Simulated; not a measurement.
# SO2: from bands to localised orbitals, part 3 of 4

Aim: build maximally localised Wannier functions for SO2 from several sets of trial orbitals, and check spreads and centres, and how well the models interpolate the bands. Plan: PBE, anion s p, 4×4×4; PBE, anion s p, 2×4×4; PBE, anion s p, 4×6×6; PBE, anion p, 4×4×4; PBE, all s p, disentangled, 4×4×4; r2SCAN, anion s p, 4×4×4; r2SCAN, all s p, disentangled, 4×4×4; r2SCAN, anion p, 4×4×4 (level, trial orbitals, Wannier mesh).

Plane waves, PAW. Earlier steps stand in the parts before.

### 6 PBE, all s p, disentangled, 4×4×4

Input file input.yaml:

```yaml
crystal:
  lattice:
    - [5.8552370776, 0.0, 0.0]
    - [0.0, 2.8948743535, 2.9954586826]
    - [0.0, -2.8948743535, 2.9954586826]
  atoms:
    - { symbol: S, position: [0.0, -0.006099607, -0.006099607] }
    - { symbol: S, position: [0.5, 0.493900393, 0.493900393] }
    - { symbol: O, position: [0.1438428396, 0.2750052196, 0.9670943875] }
    - { symbol: O, position: [0.8561571604, 0.9670943875, 0.2750052196] }
    - { symbol: O, position: [0.3561571604, 0.7750052196, 0.4670943875] }
    - { symbol: O, position: [0.6438428396, 0.4670943875, 0.7750052196] }
kpoints:
  mp_grid: { grid: [4, 6, 6] }
  band_path:
    path:
      - [[0.0, 0.0, 0.0], [0.0, 0.5, 0.5], [0.0, 0.5165075839755, 0.4834924160245]]
      - [[0.0, 0.4834924160245, -0.4834924160245], [0.0, 0.0, 0.0], [0.5, 0.0, 0.0], [0.5, 0.4834924160245, -0.4834924160245]]
      - [[0.5, 0.5165075839755, 0.4834924160245], [0.5, 0.5, 0.5], [0.0, 0.5, 0.5]]
      - [[0.0, 0.0, 0.0], [0.0, 0.5, -4.408409594318e-17], [0.5, 0.5, -4.408409594318e-17], [0.5, 0.0, 0.0], [0.5, 0.5, 0.5]]
    npoints: 10
hamiltonian:
  xc: pbe
scf:
  occupations: { method: fixed }
  n_extra_bands: 24
output:
  forces: false
  stress: false
  eigenvalues: true
  wannier:
    kmesh: [4, 4, 4]
    projections:
      - { species: O, l: s, shell: 2 }
      - { species: O, l: p, shell: 2 }
      - { species: S, l: s, shell: 3 }
      - { species: S, l: p, shell: 3 }
    minimise: true
    write_hr: true
    conv_tol: 1.0e-08
    max_iter: 3000
    disentanglement: { window: [-25.2, 19.34], frozen_window: [-7.2, 4.84] }
```

Launch:

```
> dft run input.yaml --threads 4 --pin off --max-ram 5529MiB --backend cpu --events-out ev --progress --plain --runs-dir out
```

The log of the run:

```text
Warning: RAYON_NUM_THREADS=4 ignored (pool sized by the plan → 4); use --threads N
scf.n_extra_bands = 24 over 18 filled bands (N_el = 36.0): the run solves 42 bands
Engine: dft, x86_64-unknown-linux-gnu
Pseudopotentials: kind: paw
Pseudopotential: S, paw, valence charge 6, recommended cutoff 420 eV (normal), S.paw
Pseudopotential: O, paw, valence charge 6, recommended cutoff 420 eV (normal), O.paw
Functional definition: PBE
  parameter kappa = 0.804
  parameter beta = 0.06672455060314922
  exchange = pbe_x(kappa = kappa, mu = beta*pi^2/3)
  correlation = pbe_c(beta = beta)
Crystal: 6 atoms, lattice volume = 101.547 Å³
Basis set: ecut = 420 eV, 1957 PW (Γ)
Bands: 42, of which v1, the nominal top of the filled ones, is band 18 counted from 1 (17 counted from 0)
Symmetry: 4 space group operations
Space group: Aea2 (ITA 41), of the structure as read, at distance tolerance 4.7e-5 Å
k-points: 39 of 144 (time reversal used)
Non-local potential: S, projectors of the file, l = 0: 2, l = 1: 2, l = 2: 2
Non-local potential: O, projectors of the file, l = 0: 2, l = 1: 2, l = 2: 1
PAW form: soft (Blöchl's): semilocal exchange-correlation on the pseudo side does not see the compensation charge
PAW one-centre angular grid: S, 110 points (default); XC on 64 Gauss nodes
PAW one-centre angular grid: O, 110 points (default); XC on 64 Gauss nodes
Initial density: superposition of atomic densities (neutral atoms: chi_scale 0, normalization atom), corrected by the library's trained network
Initial wavefunctions: pseudopotential atomic-orbital guess
Functional: x = pbe(κ = 0.804, μ = 0.2195149727645171), c = pbe(β = 0.06672455060314922)
SCF iter   1: F=—  HF=-4069.989635 eV  |F-HF|=—  |Δ(HF+E_count)|=         —  Δρ=5.82e-3  dr2=2.34e-2  ethr=1.77e-3  ⟨swp⟩=4.0  Hψ=6470  notcnv=0  defer=858
preconditioner: auto → Resta (q_TF=auto, 2.295 Å⁻¹)  ε∞=2.1  [insulator: Δε(μ)=2.531 eV  Ē_g=21.055 eV  n_scr=20 (ndim 8)  ℏωp=22.1 eV  f_vac=0.117  ε∞_Penn≈2.1]
SCF iter   2: F=—  HF=-4069.980567 eV  |F-HF|=—  |Δ(HF+E_count)|=   9.07e-3  Δρ=3.23e-3  dr2=5.83e-3  ethr=6.49e-5  ⟨swp⟩=3.0  Hψ=2498  notcnv=0  defer=858
SCF iter   3: F=—  HF=-4069.981309 eV  |F-HF|=—  |Δ(HF+E_count)|=   7.42e-4  Δρ=1.41e-3  dr2=1.01e-3  ethr=1.62e-5  ⟨swp⟩=2.3  Hψ=1533  notcnv=0  defer=858
SCF iter   4: F=—  HF=-4069.982271 eV  |F-HF|=—  |Δ(HF+E_count)|=   9.62e-4  Δρ=3.23e-4  dr2=6.69e-5  ethr=2.80e-6  ⟨swp⟩=2.1  Hψ=1528  notcnv=0  defer=858
SCF iter   5: F=—  HF=-4069.982323 eV  |F-HF|=—  |Δ(HF+E_count)|=   5.17e-5  Δρ=8.15e-5  dr2=6.57e-6  ethr=1.86e-7  ⟨swp⟩=2.0  Hψ=1503  notcnv=0  defer=813
SCF iter   6: F=—  HF=-4069.982323 eV  |F-HF|=—  |Δ(HF+E_count)|=   2.68e-7  Δρ=2.17e-5  dr2=4.62e-7  ethr=1.83e-8  ⟨swp⟩=2.7  Hψ=1546  notcnv=0  defer=832
SCF iter   7: F=-4069.982324 eV  HF=-4069.982324 eV  |F-HF|=6.10e-9  |Δ(HF+E_count)|=   2.02e-7  Δρ=1.62e-6  dr2=3.36e-9  ethr=2.78e-10  ⟨swp⟩=12.0  Hψ=10480  notcnv=0
SCF 1 converged in 7 iterations: F = -4069.982324 eV  dr2 = 3.36e-9
NSCF: frozen V_eff on 114 k-points
NSCF: frozen V_eff on 24 k-points
the Wannier pass solved 24 of the 64 points of its mesh, and has the states at the others by symmetry: states obtained by the crystal's operations at points that were solved too leave a residual of 2.52e-13 eV (read by the count's bands and the next), within 1.11e-5 eV
NSCF: frozen V_eff on 24 k-points
the Wannier pass solved 24 of the 64 points of its mesh, and has the states at the others by symmetry: states obtained by the crystal's operations at points that were solved too leave a residual of 4.91e-13 eV (read by the count's bands and the next), within 1.11e-5 eV
SCF converged after 7 iterations
Free energy (F): -4069.982324 eV
Harris-Foulkes:  -4069.982324 eV  (|F-HF|=6.10e-9)
Internal energy: -4069.982324 eV  (E = F + TS)
E sigma→0 (E₀):  -4069.982324 eV
Fermi energy:    0.801091 eV
--- Per-component energies (eV) ---
  E_band       = -241.574407
  E_kinetic    = 917.438460
  E_local      = -2333.393650  (includes V_loc(G=0)·N_el)
  E_nonlocal   = 250.858130
  E_hartree    = 811.712714
  E_xc         = -485.155054
  E_vxc        = -545.647549  (∫ρ·V_xc dr)
  E_paw        = -1833.703356  (= ΣΔE_a)
  E_vpaw       = -154.265037  (= ΣTr[D̂ρ^β])
  E_aug_tail   = 0.009628  (compensation charges beyond the density's cutoff)
  E_ewald      = -1397.749195
  E_smearing   = -0.000000  (= −TS)
  E_closure    = -0.000000  (closes the sum)
  Σ components = -4069.982324   (vs F -4069.982324, Δ=0.00e0)
--- Band table (eV; the first three rows and the last of 39) ---
  k-point 0: bands = ["-20.8571", "-20.5934", "-18.2135", "-18.1271", "-7.8053", "-7.1404", "-4.6835", "-4.4621", "-4.0600", "-3.8917", "-3.7041", "-3.4384", "-1.8127", "-0.8756", "-0.6502", "-0.4860", "-0.3845", "0.0628", "3.3386", "3.7745", "7.9110", "8.7840", "9.7097", "10.6880", "10.7322", "11.4802", "12.1583", "14.2497", "14.4900", "15.6016", "15.9518", "16.0297", "16.2046", "16.8080", "17.6323", "18.2258", "18.3806", "18.6121", "19.9266", "20.8221", "21.0170", "21.8541"]
  k-point 1: bands = ["-20.8311", "-20.6016", "-18.2112", "-18.1375", "-7.8463", "-7.2979", "-4.6277", "-4.4523", "-4.1282", "-4.0291", "-3.5998", "-3.3673", "-1.6704", "-0.9145", "-0.6622", "-0.5582", "-0.2109", "0.1014", "3.4578", "3.7978", "7.9788", "8.8227", "9.5273", "10.3801", "10.8901", "11.5078", "12.4976", "14.2768", "14.3041", "14.8860", "15.5752", "16.0821", "16.6249", "16.8395", "17.4891", "18.0048", "18.5357", "19.0294", "20.1914", "20.9348", "21.2591", "21.8609"]
  k-point 2: bands = ["-20.7653", "-20.6315", "-18.2032", "-18.1619", "-7.9003", "-7.6095", "-4.5485", "-4.4588", "-4.1830", "-4.1550", "-3.4753", "-3.3255", "-1.4098", "-1.0325", "-0.6720", "-0.6032", "0.0395", "0.1746", "3.7497", "3.8960", "8.1987", "8.9457", "9.0661", "9.8074", "11.2367", "11.5204", "13.1441", "13.9088", "14.0903", "14.5606", "14.8290", "15.6477", "16.7082", "16.9825", "17.6350", "17.7996", "18.9133", "19.8199", "20.1769", "20.5266", "21.5336", "21.8022"]
  k-point 38: bands = ["-20.6500", "-20.6500", "-18.2046", "-18.2046", "-8.1141", "-8.1141", "-4.6797", "-4.6797", "-3.9571", "-3.9571", "-3.5396", "-3.5396", "-1.2155", "-1.2155", "-0.4779", "-0.4779", "0.6395", "0.6395", "4.2828", "4.2828", "8.3090", "8.3090", "8.9177", "8.9177", "11.8937", "11.8937", "13.4648", "13.4648", "14.3702", "14.3702", "15.0920", "15.0920", "16.5638", "16.5638", "17.6199", "17.6199", "18.5008", "18.5008", "20.2769", "20.2769", "21.5295", "21.5295"]
Wannier search: line search 1 of at most 3000: gauge-dependent spread (as the search counts it) 6.8868574 Å², largest recent change 1.6e0 Å² and fall left 4.0e-3 Å² against conv_tol 1.0e-8 Å², 0 stops escaped
```

Wall time 7.8 s (4 threads of Intel Xeon 6975P-C (Granite Rapids), shared host); peak memory 0.57 GiB.

The windows are typed on the program's own energy scale, on which the last band filled by count tops at 0.80 eV.

The head of wannier.spreads.toml:

```toml
omega_i_ang2 = 11.83438082891189
omega_d_ang2 = 0.0005041349274409217
omega_od_ang2 = 2.4226609618442234
omega_total_ang2 = 14.257545925683555
least_projectability = 0.7432391237618599
b_vectors_match_mmn = true
n_iter = 62
converged = true
rejected_fitted_steps = 3
dis_converged = true
dis_n_iter = 415
dis_n_moved = 0
dis_level_miss = 0.0005791449207400568
```

The functions (centres in Å, on-site energies from the top of the filled bands):

```
 n       x       y       z  spread (Å²)  on-site (eV)  nearest atoms  distance (Å)
 1   0.680  -2.260   3.482        0.431       -10.550             O3          0.39
 2   5.176   2.260   3.482        0.431       -10.550             O4          0.39
 3   2.248   0.635   3.482        0.431       -10.550             O5          0.39
 4   3.607  -0.635   3.482        0.431       -10.550             O6          0.39
 5   0.888  -2.154   3.995        0.495        -4.631             O3          0.32
 6   1.098  -1.870   3.576        0.478        -4.394             O3          0.32
 7   0.600  -1.836   3.734        0.550        -4.949             O3          0.29
 8   4.968   2.154   3.995        0.495        -4.631             O4          0.32
 9   4.757   1.870   3.576        0.478        -4.394             O4          0.32
10   5.255   1.836   3.734        0.550        -4.949             O4          0.29
11   2.040   0.741   3.995        0.495        -4.631             O5          0.32
12   1.830   1.025   3.576        0.478        -4.394             O5          0.32
13   2.327   1.059   3.734        0.550        -4.949             O5          0.29
14   3.815  -0.741   3.995        0.495        -4.631             O6          0.32
15   4.026  -1.025   3.576        0.478        -4.394             O6          0.32
16   3.528  -1.059   3.734        0.550        -4.949             O6          0.29
17  -0.390   0.375   0.135        0.819        -0.246             S1          0.57
18   2.538  -0.375   3.131        0.819        -0.246             S2          0.57
19   0.348   0.349  -0.514        0.791         1.428             S1          0.69
20   0.390  -0.375   0.135        0.819        -0.246             S1          0.57
21  -0.348  -0.349  -0.514        0.791         1.428             S1          0.69
22   2.580   0.349   2.482        0.791         1.428             S2          0.69
23   3.318   0.375   3.131        0.819        -0.246             S2          0.57
24   3.276  -0.349   2.482        0.791         1.428             S2          0.69
```

The largest hoppings ⟨m, 0|H|n, R⟩, one of each Hermitian pair (signs follow the phases of the functions):

```
 m   n      R  distance (Å)  t (eV)
 4  23  0 0 0          1.11  -4.805
 1  20  0 0 1          1.11  -4.805
 3  18  0 0 0          1.11  -4.805
 2  17  1 1 0          1.11  -4.805
 1   7  0 0 0          0.50  -4.705
 4  16  0 0 0          0.50   4.705
 2  10  0 0 0          0.50   4.705
 3  13  0 0 0          0.50  -4.705
22  24  0 0 0          0.99  -4.696
19  21  0 0 0          0.99  -4.696
 3  11  0 0 0          0.56  -4.274
 4  14  0 0 0          0.56  -4.274
 2   8  0 0 0          0.56  -4.274
 1   5  0 0 0          0.56  -4.274
```

Interpolated bands at the corners of the path, eV from the top of the filled bands (the lowest 16 left out):

```
point    e17    e18   e19   e20   e21   e22   e23   e24
    Γ  -1.19  -0.74  2.54  2.97  7.85  8.53  9.90  9.90
    Y  -0.25   0.00  3.40  3.63  7.65  7.94  9.27  9.90
  C_0  -0.25   0.00  3.39  3.63  7.66  7.94  9.28  9.90
  Σ_0  -0.25   0.00  3.39  3.63  7.66  7.94  9.28  9.90
    Γ  -1.19  -0.74  2.54  2.97  7.85  8.53  9.90  9.90
    Z  -0.75  -0.75  2.73  2.73  8.90  8.90  9.21  9.21
  A_0  -0.16  -0.16  3.48  3.48  8.60  8.60  8.83  8.83
  E_0  -0.16  -0.16  3.48  3.48  8.60  8.60  8.83  8.83
    T  -0.16  -0.16  3.48  3.48  8.60  8.60  8.83  8.83
    Y  -0.25   0.00  3.40  3.63  7.65  7.94  9.27  9.90
    Γ  -1.19  -0.74  2.54  2.97  7.85  8.53  9.90  9.90
    S  -0.62  -0.62  3.15  3.15  8.80  8.80  8.92  8.92
    R  -0.60  -0.60  3.22  3.22  8.56  8.56  9.07  9.07
    Z  -0.75  -0.75  2.73  2.73  8.90  8.90  9.21  9.21
    T  -0.16  -0.16  3.48  3.48  8.60  8.60  8.83  8.83
```

Along the path each interpolated band stays within 0.08, 0.05, 0.01, 0.01, 0.03, 0.03, 0.00, 0.00, 0.00, 0.00, 0.00, 0.00 and so on, 0.90 at most for the rest, eV of the nearest computed level, from the lowest band up; bands outside the frozen window needn't match, and between the mesh's points a coarse mesh lets the others stray too.

### 7 r2SCAN, anion s p, 4×4×4

input.yaml, as its differences from that of step 6:

```diff
@@ -22,6 +22,6 @@
 hamiltonian:
-  xc: pbe
+  xc: r2scan
 scf:
   occupations: { method: fixed }
-  n_extra_bands: 24
+  n_extra_bands: 6
 output:
@@ -32,7 +32,3 @@
     kmesh: [4, 4, 4]
-    projections:
-      - { species: O, l: s, shell: 2 }
-      - { species: O, l: p, shell: 2 }
-      - { species: S, l: s, shell: 3 }
-      - { species: S, l: p, shell: 3 }
+    projections: [{ species: O, l: s, shell: 2 }, { species: O, l: p, shell: 2 }]
     minimise: true
@@ -41,2 +37 @@
     max_iter: 3000
-    disentanglement: { window: [-25.2, 19.34], frozen_window: [-7.2, 4.84] }
```

Launch:

```
> dft run input.yaml --threads 4 --pin off --max-ram 5529MiB --backend cpu --events-out ev --progress --plain --runs-dir out
```

The log of the run (excerpt; [...] marks lines left out):

```text
Warning: RAYON_NUM_THREADS=4 ignored (pool sized by the plan → 4); use --threads N
scf.n_extra_bands = 6 over 18 filled bands (N_el = 36.0): the run solves 24 bands
[...]
[... 1 set-up line as earlier in the session ...]
Pseudopotential: S, paw, valence charge 6, recommended cutoff 500 eV (meta_gga), S.paw
Pseudopotential: O, paw, valence charge 6, recommended cutoff 500 eV (meta_gga), O.paw
Functional definition: r2SCAN
[...]
Crystal: 6 atoms, lattice volume = 101.547 Å³
[...]
SCF converged after 7 iterations
Free energy (F): -4081.775990 eV
[...]
E sigma→0 (E₀):  -4081.775990 eV
Fermi energy:    0.416864 eV
[...]
--- Band table (eV; the first three rows and the last of 39) ---
[... band rows left out ...]
[...]
Wannier search: line search 1 of at most 3000: gauge-dependent spread (as the search counts it) 2.7419389 Å², largest recent change 1.3e0 Å² and fall left 5.5e-2 Å² against conv_tol 1.0e-8 Å², 0 stops escaped
```

Wall time 5 s (4 threads of Intel Xeon 6975P-C (Granite Rapids), shared host); peak memory 0.6 GiB.

wannier.win names the bands that the functions span: 1-6, combinations of 7-18 (counted from 1; 18 are filled). Combinations are drawn from entangled bands, so such a model needn't follow any one band.

The head of wannier.spreads.toml:

```toml
omega_i_ang2 = 11.425729458373382
omega_d_ang2 = 0.006562791983276014
omega_od_ang2 = 1.904651991756104
omega_total_ang2 = 13.336944242112763
least_projectability = 0.5672619641305806
b_vectors_match_mmn = true
n_iter = 26
converged = true
rejected_fitted_steps = 0
```

The functions (centres in Å, on-site energies from the top of the filled bands):

```
 n      x       y      z  spread (Å²)  on-site (eV)  nearest atoms  distance (Å)
 1  0.998  -1.836  3.556        0.763        -8.079             O3          0.28
 2  4.857   1.836  3.556        0.763        -8.079             O4          0.28
 3  1.930   1.059  3.556        0.763        -8.079             O5          0.28
 4  3.926  -1.059  3.556        0.763        -8.079             O6          0.28
 5  0.467  -2.271  3.226        0.855       -11.255             O3          0.68
 6  0.499  -2.087  3.792        0.880        -7.899             O3          0.36
 7  0.808  -2.433  3.641        0.836        -7.688             O3          0.44
 8  5.388   2.271  3.226        0.855       -11.255             O4          0.68
 9  5.356   2.087  3.792        0.880        -7.899             O4          0.36
10  5.047   2.433  3.641        0.836        -7.688             O4          0.44
11  2.460   0.624  3.226        0.855       -11.255             O5          0.68
12  2.428   0.807  3.792        0.880        -7.899             O5          0.36
13  2.119   0.461  3.641        0.836        -7.688             O5          0.44
14  3.395  -0.624  3.226        0.855       -11.255             O6          0.68
15  3.427  -0.807  3.792        0.880        -7.899             O6          0.36
16  3.736  -0.461  3.641        0.836        -7.688             O6          0.44
```

Along the path each interpolated band stays within 0.01, 0.01, 0.01, 0.01, 0.01, 0.02, 0.21, 0.21, 0.20, 0.29, 1.01, 1.01 and so on, 0.13 at most for the rest, eV of the nearest computed level, from the lowest band up.

Misses of an eV or more mean that the model does not follow those bands.

(Continued in part 4 of 4.)
